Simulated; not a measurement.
# C₂H₇InO: reading failed and doubtful runs

Aim: try 3 inputs for C₂H₇InO as typed, read how each ends, and find what has to change.

Program: an electronic-structure code, Gaussian basis. Level of theory: the settings change from run to run. These are calculated values, not measurements.

## 1. The molecule

The geometry comes from an earlier relaxation with PBE0-D4 in a triple-zeta def2 set; it is a stationary point, not always the lowest conformer. In takes a core potential in def2 sets; no spin-orbit term is included.

SMILES `C[CH](O)[InH2]`, 11 atoms, charge 0, spin multiplicity 1.

Atoms are counted from 1 here; the program's logs count them from 0.

Bond lengths: C1–C2 1.510 Å, C1–H5 1.094 Å, C1–H6 1.100 Å, C1–H7 1.093 Å, C2–O3 1.432 Å, C2–In4 2.187 Å, C2–H8 1.097 Å, O3–H9 0.964 Å, In4–H10 1.731 Å, In4–H11 1.728 Å. Angles: C2–C1–H5 110.9°, C2–C1–H6 111.2°, C2–C1–H7 111.7°, H5–C1–H6 107.1°, H5–C1–H7 108.1°, H6–C1–H7 107.6°, C1–C2–O3 111.8°, C1–C2–In4 116.4°, C1–C2–H8 109.8°, O3–C2–In4 97.8°, O3–C2–H8 109.8°, In4–C2–H8 110.7°, C2–O3–H9 109.2°, C2–In4–H10 117.7°, C2–In4–H11 121.1°, H10–In4–H11 121.1°.

## 2. Attempt 1

File in.yaml:

```yaml
crystal:
  periodic: [false, false, false]
  atoms:
    - {symbol: C, position_ang: [-0.702466, 1.110056, 0.397188]}
    - {symbol: C, position_ang: [-0.252977, -0.329796, 0.328316]}
    - {symbol: O, position_ang: [0.818582, -0.597539, 1.240406]}
    - {symbol: In, position_ang: [0.762006, -0.944481, -1.508724]}
    - {symbol: H, position_ang: [-1.530061, 1.294914, -0.294283]}
    - {symbol: H, position_ang: [-1.060161, 1.366891, 1.404858]}
    - {symbol: H, position_ang: [0.108285, 1.799076, 0.147783]}
    - {symbol: H, position_ang: [-1.099388, -0.993506, 0.544730]}
    - {symbol: H, position_ang: [0.540982, -0.362548, 2.132958]}
    - {symbol: H, position_ang: [1.727933, 0.235494, -2.327959]}
    - {symbol: H, position_ang: [0.687263, -2.578570, -2.065263]}
basis:
  gaussian: {orbitals: x2c-TZVPPall}
magnetization: {spin_polarized: true, initial_magnetization: 8}
hamiltonian: {xc: {name: r2SCAN50}}
output: {forces: true}
```

Command:

```
$ dft run in.yaml --threads 4 --pin off --events-out ev --progress --plain --max-ram 10444MiB
```

Output, cut to the lines that bear on the results:

```text
Functional definition: r2SCAN50
  name "r2SCAN50"
  cite "Bursch, Neugebauer, Ehlert & Grimme, J. Chem. Phys. 156, 134105 (2022) doi:10.1063/5.0086040"
  cite "Furness, Kaplan, Ning, Perdew & Sun, J. Phys. Chem. Lett. 11, 8208 (2020) doi:10.1021/acs.jpclett.0c02405"
  cite "Furness, Kaplan, Ning, Perdew & Sun, J. Phys. Chem. Lett. 11, 9248 (2020) doi:10.1021/acs.jpclett.0c03077"
  parent r2scan
[...]
1762 factors; their error is unknown
[...]
mean field -164240.99334012 eV, -6035.7451787057 hartree, gradient 3.2e-5 eV, S^2 20.013458; 2 other end points of the search recorded, 0 dependent functions left out
[...]
reference -164240.99335150 eV, -6035.7451791237 hartree; 42, 34 occupied and 209, 217 virtual orbitals, 1762 factors
Total energy: -164240.99335150 eV, -6035.7451791237 hartree
Relativity: scalar
Atom 0 at    -0.702466     1.110056     0.397188 Å, force     0.368195     0.680742    -0.891616 eV/Å
Atom 1 at    -0.252977    -0.329796     0.328316 Å, force    -2.445732     2.628029     6.831885 eV/Å
Atom 2 at     0.818582    -0.597539     1.240406 Å, force     0.667157    -0.916661    -7.039813 eV/Å
Atom 3 at     0.762006    -0.944481    -1.508724 Å, force     0.349605    -1.517776    -2.442054 eV/Å
Atom 4 at    -1.530061     1.294914    -0.294283 Å, force     0.315522    -0.368627    -0.066611 eV/Å
Atom 5 at    -1.060161     1.366891     1.404858 Å, force     0.433196    -0.536705    -0.136919 eV/Å
Atom 6 at     0.108285     1.799076     0.147783 Å, force    -0.216973    -0.125446     0.167082 eV/Å
Atom 7 at    -1.099388    -0.993506     0.544730 Å, force     0.554741    -0.712596    -0.321408 eV/Å
Atom 8 at     0.540982    -0.362548     2.132958 Å, force    -1.905290     1.252481     6.705550 eV/Å
Atom 9 at     1.727933     0.235494    -2.327959 Å, force     2.606010     4.282178    -1.723116 eV/Å
Atom 10 at     0.687263    -2.578570    -2.065263 Å, force    -0.726430    -4.665620    -1.082981 eV/Å
Dipole moment:    -0.426422     0.461713    -0.086441 e Å
```

It took 50 s on 4 threads of Arm Neoverse V2, shared host; peak memory 1.7 GiB.

**Diagnosis.** The run converged, but a converged run isn't a right one. The spin is set far too high for this molecule. It asks for 8 unpaired electrons; the ground state has 0. Its energy belongs to an excited spin state, not the ground state. To mend it, set initial_magnetization back to that of the ground state.

## 3. Attempt 2

File in.yaml:

```yaml
crystal:
  periodic: [false, false, false]
  atoms:
    - {symbol: C, position_ang: [-0.719087, 1.116688, 0.351001]}
    - {symbol: C, position_ang: [-0.238246, -0.326302, 0.401564]}
    - {symbol: O, position_ang: [0.822505, -0.611900, 1.294558]}
    - {symbol: In, position_ang: [0.786309, -0.935269, -1.487365]}
    - {symbol: H, position_ang: [-1.548606, 1.318091, -0.272180]}
    - {symbol: H, position_ang: [-1.098769, 1.336863, 1.394536]}
    - {symbol: H, position_ang: [0.145260, 1.764347, 0.172069]}
    - {symbol: H, position_ang: [-1.060671, -0.990936, 0.564544]}
    - {symbol: H, position_ang: [0.490782, -0.356239, 2.148883]}
    - {symbol: H, position_ang: [1.744993, 0.229980, -2.350558]}
    - {symbol: H, position_ang: [0.686974, -2.563683, -2.058881]}
basis:
  gaussian: {orbitals: ANO-RCC-VTZP}
total_charge: 4
hamiltonian: {xc: {name: revPBE}}
scf: {lower_state_search: off}
output: {forces: true}
```

Launched as before.

Output, cut to the lines that bear on the results:

```text
Functional definition: revPBE
  name "revPBE"
  cite "Zhang & Yang, Phys. Rev. Lett. 80, 890 (1998) doi:10.1103/PhysRevLett.80.890"
  cite "Perdew, Burke & Ernzerhof, Phys. Rev. Lett. 77, 3865 (1996) doi:10.1103/PhysRevLett.77.3865"
[...]
1669 factors; their error is unknown
[...]
mean field -164188.25371319 eV, -6033.8070331643 hartree, gradient 2.8e-6 eV, S^2 0.000000; 0 other end points of the search recorded, 0 dependent functions left out
[...]
reference -164188.25382585 eV, -6033.8070373043 hartree; 36, 36 occupied and 220, 220 virtual orbitals, 1669 factors
Total energy: -164188.25382585 eV, -6033.8070373043 hartree
Relativity: scalar
Atom 0 at    -0.719087     1.116688     0.351001 Å, force     1.954775    -1.647084    -2.625376 eV/Å
Atom 1 at    -0.238246    -0.326302     0.401564 Å, force     1.625887     3.673588     6.739494 eV/Å
Atom 2 at     0.822505    -0.611900     1.294558 Å, force    -1.734277    -0.634166    -4.810597 eV/Å
Atom 3 at     0.786309    -0.935269    -1.487365 Å, force     0.482839    -0.131491    -1.703931 eV/Å
Atom 4 at    -1.548606     1.318091    -0.272180 Å, force    -1.874107     0.148904    -1.202415 eV/Å
Atom 5 at    -1.098769     1.336863     1.394536 Å, force    -0.421864     0.435959     1.960319 eV/Å
Atom 6 at     0.145260     1.764347     0.172069 Å, force     0.679738     1.454737     0.783541 eV/Å
Atom 7 at    -1.060671    -0.990936     0.564544 Å, force    -1.991368    -2.801398    -0.705918 eV/Å
Atom 8 at     0.490782    -0.356239     2.148883 Å, force     0.037546     0.711094     3.848384 eV/Å
Atom 9 at     1.744993     0.229980    -2.350558 Å, force     1.399660     1.362135    -1.387848 eV/Å
Atom 10 at     0.686974    -2.563683    -2.058881 Å, force    -0.158830    -2.572279    -0.895653 eV/Å
Dipole moment:    -0.918269     0.850399     1.184396 e Å
Checks for a lower state left out: stability, starts, cluster_reference, orbital_swaps, neighbouring_geometries, increment
```

Run time: 8 s. Hardware: 4 threads of Arm Neoverse V2, shared host; peak memory 0.55 GiB.

What is wrong: The run converged, but a converged run isn't a right one. The charge is far from anything that the molecule holds. Its coordinates are also moved off the relaxed structure (shortest distance 0.95 Å, against 0.96 Å), and have to be restored too. It asks for charge +4; the species has 0. Its energy belongs to another ion. Cure: type the charge that the molecule really has.

## 4. Attempt 3

File in.yaml:

```yaml
crystal:
  periodic: [false, false, false]
  atoms:
    - {symbol: C, position_ang: [-0.702466, 1.110056, 0.397188]}
    - {symbol: C, position_ang: [0.818582, -0.297539, 1.240406]}
    - {symbol: O, position_ang: [0.818582, -0.597539, 1.240406]}
    - {symbol: In, position_ang: [0.762006, -0.944481, -1.508724]}
    - {symbol: H, position_ang: [-1.530061, 1.294914, -0.294283]}
    - {symbol: H, position_ang: [-1.060161, 1.366891, 1.404858]}
    - {symbol: H, position_ang: [0.108285, 1.799076, 0.147783]}
    - {symbol: H, position_ang: [-1.099388, -0.993506, 0.544730]}
    - {symbol: H, position_ang: [0.540982, -0.362548, 2.132958]}
    - {symbol: H, position_ang: [1.727933, 0.235494, -2.327959]}
    - {symbol: H, position_ang: [0.687263, -2.578570, -2.065263]}
basis:
  gaussian: {orbitals: def2-mTZVPP}
hamiltonian: {xc: {name: LC-wPBE}}
scf: {lower_state_search: off}
```

Same command.

Output, cut to the lines that bear on the results:

```text
Functional definition: LC-wPBE
  name "LC-wPBE"
  cite "Vydrov & Scuseria, J. Chem. Phys. 125, 234109 (2006) doi:10.1063/1.2409292"
  cite "Heyd & Scuseria, J. Chem. Phys. 120, 7274 (2004) doi:10.1063/1.1668634"
  cite "Ernzerhof & Perdew, J. Chem. Phys. 109, 3313 (1998) doi:10.1063/1.476928"
  cite "Perdew, Burke & Ernzerhof, Phys. Rev. Lett. 77, 3865 (1996) doi:10.1103/PhysRevLett.77.3865"
  parent pbe
[...]
1289 factors; their error is unknown
451 factors; integrals over basis functions are off by at most 2.7e-5 eV
[...]
mean field -8848.79847137 eV, -325.1873458917 hartree, gradient 3.0e-6 eV, S^2 0.000000; 0 other end points of the search recorded, 0 dependent functions left out
reference -8848.79847138 eV, -325.1873458920 hartree; 24, 24 occupied and 109, 109 virtual orbitals, 1289 factors
Total energy: -8848.79847138 eV, -325.1873458920 hartree
Checks for a lower state left out: stability, starts, cluster_reference, orbital_swaps, neighbouring_geometries, increment
```

Wall time 1.2 s (4 threads of Arm Neoverse V2, shared host); peak memory 0.43 GiB.

**Diagnosis.** The run converged, but a converged run isn't a right one. One atom was put on top of another. The shortest distance is 0.30 Å (C2–O3), against 0.96 Å in the relaxed molecule. Its energy is no property of the relaxed molecule. To mend it, restore the atom's position.

## 5. Summary

```
attempt                  level      ended                                                    cause   time
      1  r2SCAN50/x2c-TZVPPall  converged           the spin is set far too high for this molecule   50 s
      2    revPBE/ANO-RCC-VTZP  converged  the charge is far from anything that the molecule holds    8 s
      3    LC-wPBE/def2-mTZVPP  converged                       one atom was put on top of another  1.2 s
```

**Reading.** 3 converged. The dangerous case is the input that converges on a wrong geometry, charge, spin, basis or grid: often only a look at the input shows it.
